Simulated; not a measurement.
# RbLiMn3O4: a relaxation

Aim: relax the cell and atoms of RbLiMn3O4.

Computed with an electronic-structure code (DFT r2SCAN, scalar-relativistic, plane waves, PAW, unless a step's input says otherwise).

### Step 1. Starting point

Symmetry: Cm, No. 8, monoclinic system. The conventional cell has a = 11.932 Å, b = 3.598 Å, c = 8.418 Å, α = 90.00°, β = 133.23°, γ = 90.00°. Rb (site symmetry m) is surrounded by 9 O at 3.03 to 3.72 Å and 9 Mn at 3.35 to 3.71 Å and 3 Li at 3.38 to 3.54 Å and 2 Rb at 3.60 Å. Around Li (site symmetry m) lie 4 O at 1.99 to 2.34 Å. Around Mn (site symmetry m) lie 4 O at 2.08 to 2.09 Å. Around Mn (site symmetry m) lie 4 O at 2.07 to 2.26 Å. Mn (site symmetry m) is surrounded by 4 O at 2.03 to 2.19 Å. O (site symmetry m) is surrounded by 4 Mn at 2.09 to 2.26 Å. O (site symmetry m) has 3 Mn at 2.07 to 2.09 Å and 1 Li at 2.34 Å as nearest neighbours. O (site symmetry m) is surrounded by 2 Mn at 2.03 to 2.08 Å and 2 Li at 2.03 Å. Only part of the 9 independent sites is listed.

Coordinates:

```cif
data_structure
_symmetry_space_group_name_H-M 'P 1'
_symmetry_Int_Tables_number 1
_cell_length_a 6.2314
_cell_length_b 6.2314
_cell_length_c 8.4179
_cell_angle_alpha 130.975
_cell_angle_beta 130.975
_cell_angle_gamma 33.557
_cell_volume 131.65
loop_
_atom_site_label
_atom_site_type_symbol
_atom_site_fract_x
_atom_site_fract_y
_atom_site_fract_z
_atom_site_occupancy
Rb1 Rb 0.99116 0.99116 0.99606 1
Li1 Li 0.18145 0.18145 0.80967 1
Mn1 Mn 0.80019 0.80019 0.15679 1
Mn2 Mn 0.63221 0.63221 0.46790 1
Mn3 Mn 0.37881 0.37881 0.55686 1
O1 O 0.77148 0.77148 0.37597 1
O2 O 0.40157 0.40157 0.18320 1
O3 O 0.60835 0.60835 0.82254 1
O4 O 0.23478 0.23478 0.63101 1
```

The structure comes from the Materials Project (structure only).

### Step 2. Probe: one point at the start

Contents of input.yaml:

```yaml
crystal:
  lattice:
    - [5.966127, -1.798847, 0.0]
    - [5.966127, 1.798847, 0.0]
    - [-5.765322, 0.0, 6.133657]
  atoms:
    - { symbol: Rb, position: [0.991165, 0.991165, 0.996055] }
    - { symbol: Li, position: [0.181454, 0.181454, 0.809674] }
    - { symbol: Mn, position: [0.800189, 0.800189, 0.156788], spin: 4.0 }
    - { symbol: Mn, position: [0.632213, 0.632213, 0.467902], spin: 4.0 }
    - { symbol: Mn, position: [0.378807, 0.378807, 0.556862], spin: 4.0 }
    - { symbol: O, position: [0.771478, 0.771478, 0.375972] }
    - { symbol: O, position: [0.401567, 0.401567, 0.183197] }
    - { symbol: O, position: [0.608346, 0.608346, 0.822537] }
    - { symbol: O, position: [0.234783, 0.234783, 0.631015] }
basis:
  ecutwfc: 500
kpoints:
  mp_grid: { grid: [6, 6, 4] }
hamiltonian:
  xc: r2scan
scf:
  occupations: { method: gaussian, width: 0.1 }
  lower_state_search: "off"
output:
  forces: true
  stress: true
  eigenvalues: true
  populations: true
magnetization:
  spin_polarized: true
```

The run is started by

```
dft run input.yaml --threads 2 --pin off --max-ram 5120MiB --backend cpu --events-out ev --progress --plain --runs-dir out
```

Log:

```text
Warning: RAYON_NUM_THREADS=2 ignored (pool sized by the plan → 2); use --threads N
basis.fft_grid_basis auto: the FFT boxes are laid along the combinations [[1, -1, 0], [0, 1, 0], [1, 0, 1]] of the cell's own vectors, 3.598, 6.231 and 6.395 Å long. The dense box has 27×48×48 points. Along the cell's own vectors, as sized, it would have 48×48×64, 2.37 times as many. Of the 2 symmetry operations that the crystal satisfies within crystal.symmetry.tolerance (time reversal apart; of a slab, those that keep its plane) the dense box along the cell's own vectors carries 2, and the one as laid loses 1 of those. basis.fft_grid_basis: typed keeps the cell's own vectors: state it where this run's energies or levels are differenced outside the engine with another run's, or held beside a run that keeps those vectors.
Engine: dft, x86_64-unknown-linux-gnu
Pseudopotentials: kind: paw
Pseudopotential: Rb, paw, valence charge 9, recommended cutoff 500 eV (meta_gga), Rb.paw
Pseudopotential: Li, paw, valence charge 3, recommended cutoff 500 eV (meta_gga), Li.paw
Pseudopotential: Mn, paw, valence charge 15, recommended cutoff 500 eV (meta_gga), Mn.paw
Pseudopotential: O, paw, valence charge 6, recommended cutoff 500 eV (meta_gga), O.paw
Functional definition: r2SCAN
  parameter k0 = 0.174
  parameter k1 = 0.065
  parameter a1 = 4.9479
  exchange = r2scan_x(k0 = k0, k1 = k1, a1 = a1)
  correlation = r2scan_c
Crystal: 9 atoms, lattice volume = 131.655 Å³
Basis set: ecut = 500 eV, 3371 PW (Γ), FFT grids on a1−a2, a2, a1+a3, exchange–correlation on 108×192×192 points (64 copies of the dense FFT grid, shifted against one another)
Bands: 56, of which v1, the nominal top of the filled ones, is band 41 counted from 1 (40 counted from 0)
Symmetry: 2 space group operations
Space group: Cm (ITA 8), of the structure as read, at distance tolerance 5.1e-5 Å
Magnetic group: BNS 8.32 (UNI 39), of the structure as read, at distance tolerance 5.1e-5 Å
k-points: 47 of 144 (time reversal used)
Non-local potential: Rb, projectors of the file, l = 0: 3, l = 1: 2, l = 2: 2
Non-local potential: Li, projectors of the file, l = 0: 3, l = 1: 2, l = 2: 1
Non-local potential: Mn, projectors of the file, l = 0: 3, l = 1: 2, l = 2: 3, l = 3: 1
Non-local potential: O, projectors of the file, l = 0: 2, l = 1: 2, l = 2: 1
PAW form: soft (Blöchl's): semilocal exchange-correlation on the pseudo side does not see the compensation charge
PAW frozen core: Rb, regenerated for the run's functional (the file was generated under x = pbe(κ = 0.804, μ = 0.2195149727645171), c = pbe(β = 0.06672455060314922))
PAW frozen core: Mn, regenerated for the run's functional (the file was generated under x = pbe(κ = 0.804, μ = 0.2195149727645171), c = pbe(β = 0.06672455060314922))
PAW frozen core: O, regenerated for the run's functional (the file was generated under x = pbe(κ = 0.804, μ = 0.2195149727645171), c = pbe(β = 0.06672455060314922))
PAW one-centre angular grid: Rb, 302 points (default); XC on 160 Gauss nodes
PAW one-centre angular grid: Li, 302 points (default); XC on 327 of its mesh's 2665 points in the sphere
PAW one-centre angular grid: Mn, 590 points (default); XC on 160 Gauss nodes
PAW one-centre angular grid: O, 302 points (default); XC on 160 Gauss nodes
Initial density: superposition of atomic densities (chi_scale 0.1, normalization cell, long waves kept (reshape's long-wave potential 0.05 eV rms))
Starting moments: Σ|m| = 12 μB on 3 of 9 sites
Initial wavefunctions: pseudopotential atomic-orbital guess
Functional: x = r2scan, c = r2scan; τ floored in thin density (d = 2e-4 eV/Å³)
SCF iter   1: F=-17442.961053 eV  HF=-17479.948312 eV  |F-HF|=3.70e1  |Δ(HF+E_count)|=         —  Δρ=1.17e-1 (↑1.17e-1 ↓8.31e-2)  dr2=4.16e1  dr2_τ=1.70e-1  dr2_m=1.78e0  M=13.893 μB ∫|m|=13.893 μB  β_m=0.30  ethr=3.10e-3  ⟨swp⟩=6.2  Hψ=19919  notcnv=0  defer=10
preconditioner: auto → Kerker (q_TF=auto, 2.516 Å⁻¹)  [metal: Δε(μ)=0.002 eV  Ē_g=10.334 eV  σ=0.100 eV  W_gap=0.01  n_scr=44 (ndim 8)  ℏωp=23.6 eV  f_vac=0.000  D(μ)=9.12/eV (n_scr^D=98)]
spin=Collinear: Kerker preconditioning applied to the charge; magnetization (m = ρ↑ − ρ↓) channel mixes plain (no charge-response kernel on spin).
SCF iter   2: F=-17473.909457 eV  HF=-17474.319892 eV  |F-HF|=4.10e-1  |Δ(HF+E_count)|=    5.63e0  Δρ=6.51e-2 (↑6.51e-2 ↓3.38e-2)  dr2=3.00e0  dr2_τ=1.83e-1  dr2_m=2.67e0  M=15.000 μB ∫|m|=15.000 μB  β_m=1.20  ethr=3.10e-3  ⟨swp⟩=3.0  Hψ=12285  notcnv=0  defer=432
Mixer restart at iter 2: flushing history
preconditioner: auto → Resta (q_TF=auto, 2.516 Å⁻¹)  ε∞=5.6  [insulator: Δε(μ)=0.795 eV  Ē_g=11.032 eV  σ=0.100 eV  W_gap=1.00  n_scr=44 (ndim 8)  ℏωp=23.6 eV  f_vac=0.000  D(μ)=0.00/eV (n_scr^D=0)  ε∞_Penn≈5.6]
spin=Collinear: Resta preconditioning applied to the charge; magnetization (m = ρ↑ − ρ↓) channel mixes plain (no charge-response kernel on spin).
spin-set hold released at iteration 2 (the charge has settled, or the pull on large starting moments outlasts its swing): the magnetisation degrees of freedom join the quasi-Newton model from the next iteration; the mixer history was flushed
SCF iter   3: F=-17474.569406 eV  HF=-17473.256098 eV  |F-HF|=1.31e0  |Δ(HF+E_count)|=    1.06e0  Δρ=2.18e-2 (↑1.17e-2 ↓2.18e-2)  dr2=1.33e0  dr2_τ=1.43e-2  dr2_m=1.46e-1  M=15.000 μB ∫|m|=15.004 μB  β_m=1.20  ethr=3.10e-3  ⟨swp⟩=2.4  Hψ=11158  notcnv=0  defer=428  κ⁻¹=1.0e0(r=1)
SCF iter   4: F=-17474.784745 eV  HF=-17474.476799 eV  |F-HF|=3.08e-1  |Δ(HF+E_count)|=    1.22e0  Δρ=1.08e-2 (↑1.08e-2 ↓9.53e-3)  dr2=7.45e-1  dr2_τ=5.21e-3  dr2_m=3.92e-3  M=15.000 μB ∫|m|=15.006 μB  β_m=1.20  ethr=1.64e-3  ⟨swp⟩=2.2  Hψ=6623  notcnv=0  defer=423  κ⁻¹=4.2e-2(r=2)
SCF iter   5: F=-17474.984736 eV  HF=-17474.961276 eV  |F-HF|=2.35e-2  |Δ(HF+E_count)|=   4.84e-1  Δρ=4.97e-3 (↑4.97e-3 ↓4.61e-3)  dr2=1.25e-1  dr2_τ=1.51e-3  dr2_m=2.96e-4  M=15.000 μB ∫|m|=15.009 μB  β_m=1.20  ethr=9.19e-4  ⟨swp⟩=2.8  Hψ=10847  notcnv=0  defer=423  κ⁻¹=4.6e-3(r=3)
SCF iter   6: F=-17475.007329 eV  HF=-17475.005712 eV  |F-HF|=1.62e-3  |Δ(HF+E_count)|=   4.44e-2  Δρ=2.78e-3 (↑2.53e-3 ↓2.78e-3)  dr2=3.34e-2  dr2_τ=5.23e-4  dr2_m=6.58e-5  M=15.000 μB ∫|m|=15.009 μB  β_m=1.20  ethr=1.54e-4  ⟨swp⟩=2.3  Hψ=9651  notcnv=0  defer=418  κ⁻¹=1.4e-3(r=4)
SCF iter   7: F=-17475.012828 eV  HF=-17475.011863 eV  |F-HF|=9.65e-4  |Δ(HF+E_count)|=   6.15e-3  Δρ=9.46e-4 (↑9.46e-4 ↓8.68e-4)  dr2=3.51e-3  dr2_τ=6.70e-5  dr2_m=8.86e-5  M=15.000 μB ∫|m|=15.008 μB  β_m=1.20  ethr=4.12e-5  ⟨swp⟩=2.2  Hψ=8026  notcnv=0  defer=417  κ⁻¹=1.7e-4(r=5)
SCF iter   8: F=-17475.013988 eV  HF=-17475.013015 eV  |F-HF|=9.73e-4  |Δ(HF+E_count)|=   1.15e-3  Δρ=6.17e-4 (↑5.72e-4 ↓6.17e-4)  dr2=1.06e-3  dr2_τ=2.44e-5  dr2_m=4.65e-5  M=15.000 μB ∫|m|=15.008 μB  β_m=1.20  ethr=4.33e-6  ⟨swp⟩=2.1  Hψ=8655  notcnv=0  defer=408  κ⁻¹=1.0e-4(r=6)
SCF iter   9: F=-17475.014386 eV  HF=-17475.014088 eV  |F-HF|=2.98e-4  |Δ(HF+E_count)|=   1.07e-3  Δρ=2.94e-4 (↑2.94e-4 ↓2.88e-4)  dr2=2.86e-4  dr2_τ=4.86e-6  dr2_m=1.81e-6  M=15.000 μB ∫|m|=15.008 μB  β_m=1.20  ethr=1.31e-6  ⟨swp⟩=2.0  Hψ=9343  notcnv=0  defer=406  κ⁻¹=1.7e-5(r=7)
SCF iter  10: F=-17475.014414 eV  HF=-17475.014434 eV  |F-HF|=2.00e-5  |Δ(HF+E_count)|=   3.45e-4  Δρ=1.67e-4 (↑1.67e-4 ↓1.34e-4)  dr2=1.12e-4  dr2_τ=8.59e-7  dr2_m=8.62e-7  M=15.000 μB ∫|m|=15.008 μB  β_m=1.20  ethr=3.53e-7  ⟨swp⟩=2.0  Hψ=7886  notcnv=0  defer=405  κ⁻¹=3.7e-6(r=8)
SCF iter  11: F=-17475.014435 eV  HF=-17475.014421 eV  |F-HF|=1.39e-5  |Δ(HF+E_count)|=   1.23e-5  Δρ=4.64e-5 (↑4.64e-5 ↓4.28e-5)  dr2=6.31e-6  dr2_τ=1.38e-7  dr2_m=3.37e-7  M=15.000 μB ∫|m|=15.008 μB  β_m=1.20  ethr=1.38e-7  ⟨swp⟩=2.1  Hψ=8385  notcnv=0  defer=403  κ⁻¹=9.8e-6(r=8)
SCF iter  12: F=-17475.014432 eV  HF=-17475.014421 eV  |F-HF|=1.14e-5  |Δ(HF+E_count)|=   5.82e-7  Δρ=3.94e-5 (↑3.94e-5 ↓3.62e-5)  dr2=3.32e-6  dr2_τ=9.16e-8  dr2_m=3.24e-8  M=15.000 μB ∫|m|=15.008 μB  β_m=1.20  ethr=7.79e-9  ⟨swp⟩=2.3  Hψ=8120  notcnv=0  defer=403  κ⁻¹=1.8e-6(r=8)
SCF iter  13: F=-17475.014433 eV  HF=-17475.014430 eV  |F-HF|=2.91e-6  |Δ(HF+E_count)|=   9.71e-6  Δρ=2.19e-5 (↑2.19e-5 ↓2.12e-5)  dr2=1.32e-6  dr2_τ=3.28e-8  dr2_m=1.14e-8  M=15.000 μB ∫|m|=15.008 μB  β_m=1.20  ethr=4.10e-9  ⟨swp⟩=2.1  Hψ=7353  notcnv=0  defer=403  κ⁻¹=5.8e-6(r=8)
SCF iter  14: F=-17475.014434 eV  HF=-17475.014433 eV  |F-HF|=4.96e-7  |Δ(HF+E_count)|=   2.84e-6  Δρ=6.11e-6 (↑6.11e-6 ↓5.87e-6)  dr2=1.36e-7  dr2_τ=2.27e-9  dr2_m=5.01e-9  M=15.000 μB ∫|m|=15.008 μB  β_m=1.20  ethr=1.63e-9  ⟨swp⟩=2.0  Hψ=8667  notcnv=0  defer=403  κ⁻¹=1.4e-6(r=8)
SCF iter  15: F=-17475.014434 eV  HF=-17475.014434 eV  |F-HF|=1.56e-7  |Δ(HF+E_count)|=   3.83e-7  Δρ=3.35e-6 (↑3.35e-6 ↓3.33e-6)  dr2=5.23e-8  dr2_τ=8.56e-10  dr2_m=2.39e-10  M=15.000 μB ∫|m|=15.008 μB  β_m=1.20  ethr=1.23e-10  ⟨swp⟩=11.3  Hψ=22393  notcnv=0  κ⁻¹=6.5e-6(r=8)
SCF iter  16: F=-17475.014434 eV  HF=-17475.014434 eV  |F-HF|=1.32e-8  |Δ(HF+E_count)|=   1.83e-7  Δρ=1.59e-6 (↑1.59e-6 ↓1.32e-6)  dr2=8.44e-9  dr2_τ=1.23e-10  dr2_m=2.20e-10  M=15.000 μB ∫|m|=15.008 μB  ethr=6.46e-11  ⟨swp⟩=4.6  Hψ=18141  notcnv=0
SCF 1 converged in 16 iterations: F = -17475.014434 eV  dr2 = 8.44e-9
this state was not tested for a lower state beside it, because the mixer in use, unlike msr1, does not test its closes by its own steps (another_mixer; see scf.mixing.algorithm and scf.lower_state_search)
SCF converged after 16 iterations
Magnetization: 15.0000 μB (48.0000 up, 33.0000 down)
Absolute magnetization: 15.0083 μB (∫|ρ↑−ρ↓|, with the PAW one-centre terms)
Spin contamination: 0.0260 ħ² per cell (⟨S²⟩ above its minimum at these occupations)
Per-site moments (μB) at R_I (Å): [(0.015846703737923466, 1.2484820635423408), (0.0018982016581921386, 0.8226879763622248), (4.039431893045041, 0.8587855445614031), (4.04158450145562, 0.8537037889204341), (3.9888396274197455, 0.8365550244299025), (0.19368165257973316, 0.8640333703677169), (0.17974636903904875, 0.8537037889204341), (0.1355644339651366, 0.8365550244299025), (0.15903246212406172, 0.8226879763622248)]
Free energy (F): -17475.014434 eV
Harris-Foulkes:  -17475.014434 eV  (|F-HF|=1.32e-8)
Internal energy: -17475.014426 eV  (E = F + TS)
E sigma→0 (E₀):  -17475.014430 eV
Entropy (-TS):   -0.000008 eV (-0.001 meV/atom)
Fermi energy:    8.440758 eV
--- Per-component energies (eV) ---
  E_band       = -1210.315682
  E_kinetic    = 1810.923546
  E_local      = -9868.406277  (includes V_loc(G=0)·N_el)
  E_nonlocal   = 1096.977353
  E_hartree    = 3961.497448
  E_xc         = -749.107582
  E_vxc        = -1060.834095  (∫ρ·V_xc dr)
  E_paw        = -7251.427777  (= ΣΔE_a)
  E_vpaw       = -1181.631480  (= ΣTr[D̂ρ^β])
  E_aug_tail   = 0.003823  (compensation charges beyond the density's cutoff)
  E_vtau       = 69.657601  (kinetic-family band-sum trace: ∫τ·v_τ [+ j·A + Jᵃ·Aᵃ] dr)
  E_ewald      = -6474.351141
  E_core_change = -1.123820  (= ΣΔE_core)
  E_smearing   = -0.000008  (= −TS)
  E_closure    = -0.000000  (closes the sum)
  Σ components = -17475.014434   (vs F -17475.014434, Δ=0.00e0)
--- Forces (eV/Å), atoms counted from 1 ---
  atom   1  Rb    -0.00725830     0.00000000     0.03383778
  atom   2  Li    -0.01155587    -0.00000000    -0.03108051
  atom   3  Mn     0.00321212     0.00000000    -0.02267315
  atom   4  Mn     0.03251120    -0.00000000    -0.00130793
  atom   5  Mn     0.05123207     0.00000000     0.10860876
  atom   6  O      0.01770940     0.00000000     0.04316067
  atom   7  O     -0.09010773     0.00000000     0.16305563
  atom   8  O     -0.15694503     0.00000000    -0.01176883
  atom   9  O      0.16120218    -0.00000000    -0.28178034
  max |Σ_I F_I| component: 5.21e-5 eV/Å
--- Stress (GPa, compression-positive) ---
       -4.672028      -0.000000      -0.686958
       -0.000000      -5.872384      -0.000000
       -0.686935      -0.000000      -5.508835
  P = ⅓ Tr σ = -5.3511 GPa (-53.511 kbar)
--- Band table (eV; the first three rows and the last of 94) ---
  k-point 0 ↑: bands = ["-76.5024", "-76.4990", "-76.3897", "-44.0909", "-44.0778", "-43.9845", "-43.9635", "-43.9474", "-43.9381", "-43.9276", "-43.8593", "-43.8574", "-38.0780", "-20.1331", "-11.4071", "-11.0609", "-10.9255", "-10.5034", "-3.7892", "-3.7781", "-3.2580", "2.1317", "2.7360", "2.8060", "2.9030", "2.9359", "3.0832", "3.3093", "3.4004", "3.4019", "3.9349", "4.1281", "4.4528", "5.2993", "5.5811", "5.6625", "5.7509", "5.8369", "6.0600", "6.2835", "6.6725", "7.0775", "7.0809", "7.4472", "7.4775", "7.8305", "8.1585", "8.2214", "8.6404", "12.8930", "12.9636", "13.2332", "13.7445", "13.9409", "13.9611", "16.1255"]
  k-point 1 ↑: bands = ["-76.5024", "-76.4990", "-76.3897", "-44.0909", "-44.0778", "-43.9845", "-43.9635", "-43.9473", "-43.9381", "-43.9275", "-43.8593", "-43.8574", "-38.0780", "-20.1328", "-11.4071", "-11.0635", "-10.9260", "-10.5045", "-3.7832", "-3.7638", "-3.2575", "2.2047", "2.6772", "2.8108", "2.8585", "2.8869", "2.9765", "3.3377", "3.3925", "3.4669", "3.7635", "4.2794", "4.5313", "5.2972", "5.5197", "5.6477", "5.7532", "5.7714", "6.1905", "6.2310", "6.7667", "7.0580", "7.1549", "7.4004", "7.5478", "7.7311", "8.0212", "8.1856", "9.2687", "12.1059", "12.6411", "13.1876", "13.3654", "14.0642", "14.8480", "16.4107"]
  k-point 2 ↑: bands = ["-76.5024", "-76.4990", "-76.3897", "-44.0909", "-44.0778", "-43.9845", "-43.9636", "-43.9473", "-43.9381", "-43.9275", "-43.8593", "-43.8575", "-38.0780", "-20.1325", "-11.4070", "-11.0667", "-10.9257", "-10.5059", "-3.7868", "-3.7398", "-3.2570", "2.3039", "2.5912", "2.7600", "2.8158", "2.8711", "2.9313", "3.3423", "3.3850", "3.5331", "3.6454", "4.3578", "4.6237", "5.2884", "5.5602", "5.6454", "5.6516", "5.6940", "6.1381", "6.3823", "6.8837", "7.1301", "7.1822", "7.2052", "7.6566", "7.6852", "7.9692", "8.1411", "10.1368", "11.0746", "12.3757", "13.2145", "13.5308", "13.7864", "15.2409", "16.7223"]
  k-point 46 ↓: bands = ["-70.1953", "-70.1797", "-70.0909", "-38.0766", "-37.8371", "-37.8322", "-37.7090", "-37.6826", "-37.6631", "-37.6423", "-37.6301", "-37.5837", "-37.5766", "-20.1190", "-10.9384", "-10.7571", "-10.5149", "-10.1871", "-3.7595", "-3.7026", "-3.2414", "3.1130", "3.3463", "3.9837", "3.9940", "4.1722", "4.2544", "4.3920", "4.4715", "4.5149", "4.8840", "5.3635", "5.4125", "10.5743", "10.6636", "10.9155", "11.0748", "11.1880", "11.6076", "11.6858", "11.7441", "11.8425", "11.8725", "11.9678", "12.0437", "12.0673", "12.3605", "12.5053", "12.6134", "12.9005", "13.5254", "14.4506", "14.7623", "15.2719", "16.4208", "17.1978"]
--- Löwdin populations: 9 sites ---
  site symbol       q [e]    m [muB]
     0     Rb      8.1911     0.0120
     1     Li      2.3087     0.0065
     2     Mn     13.7614     4.6256
     3     Mn     13.7551     4.6602
     4     Mn     13.7646     4.6522
     5      O      7.1336     0.2573
     6      O      7.1369     0.2386
     7      O      7.1691     0.1811
     8      O      7.1550     0.2206
  spilling = 0.007711 (of n_electrons = 81.000000)
```

It took 90 s on 2 threads of Intel Xeon Platinum 8488C (Sapphire Rapids), shared host; peak memory 1.1 GiB.

Per atom:

```tsv
atom	moment in the atom's sphere (μB)	Löwdin electrons
Rb1	0.02	8.19
Li2	0.00	2.31
Mn3	4.04	13.76
Mn4	4.04	13.75
Mn5	3.99	13.76
O6	0.19	7.13
O7	0.18	7.14
O8	0.14	7.17
O9	0.16	7.16
```

The Löwdin counts miss 0.62 of the 81 electrons, which the atomic orbitals do not span, so they are no charges.

The probe gives pressure -5.4 GPa, largest force 0.32 eV/Å, gap on this mesh 0.42 eV. By this gap the next run takes a mesh of 10×10×6 and a smearing of 0.02 eV.

(Continued in part 2 of 2.)
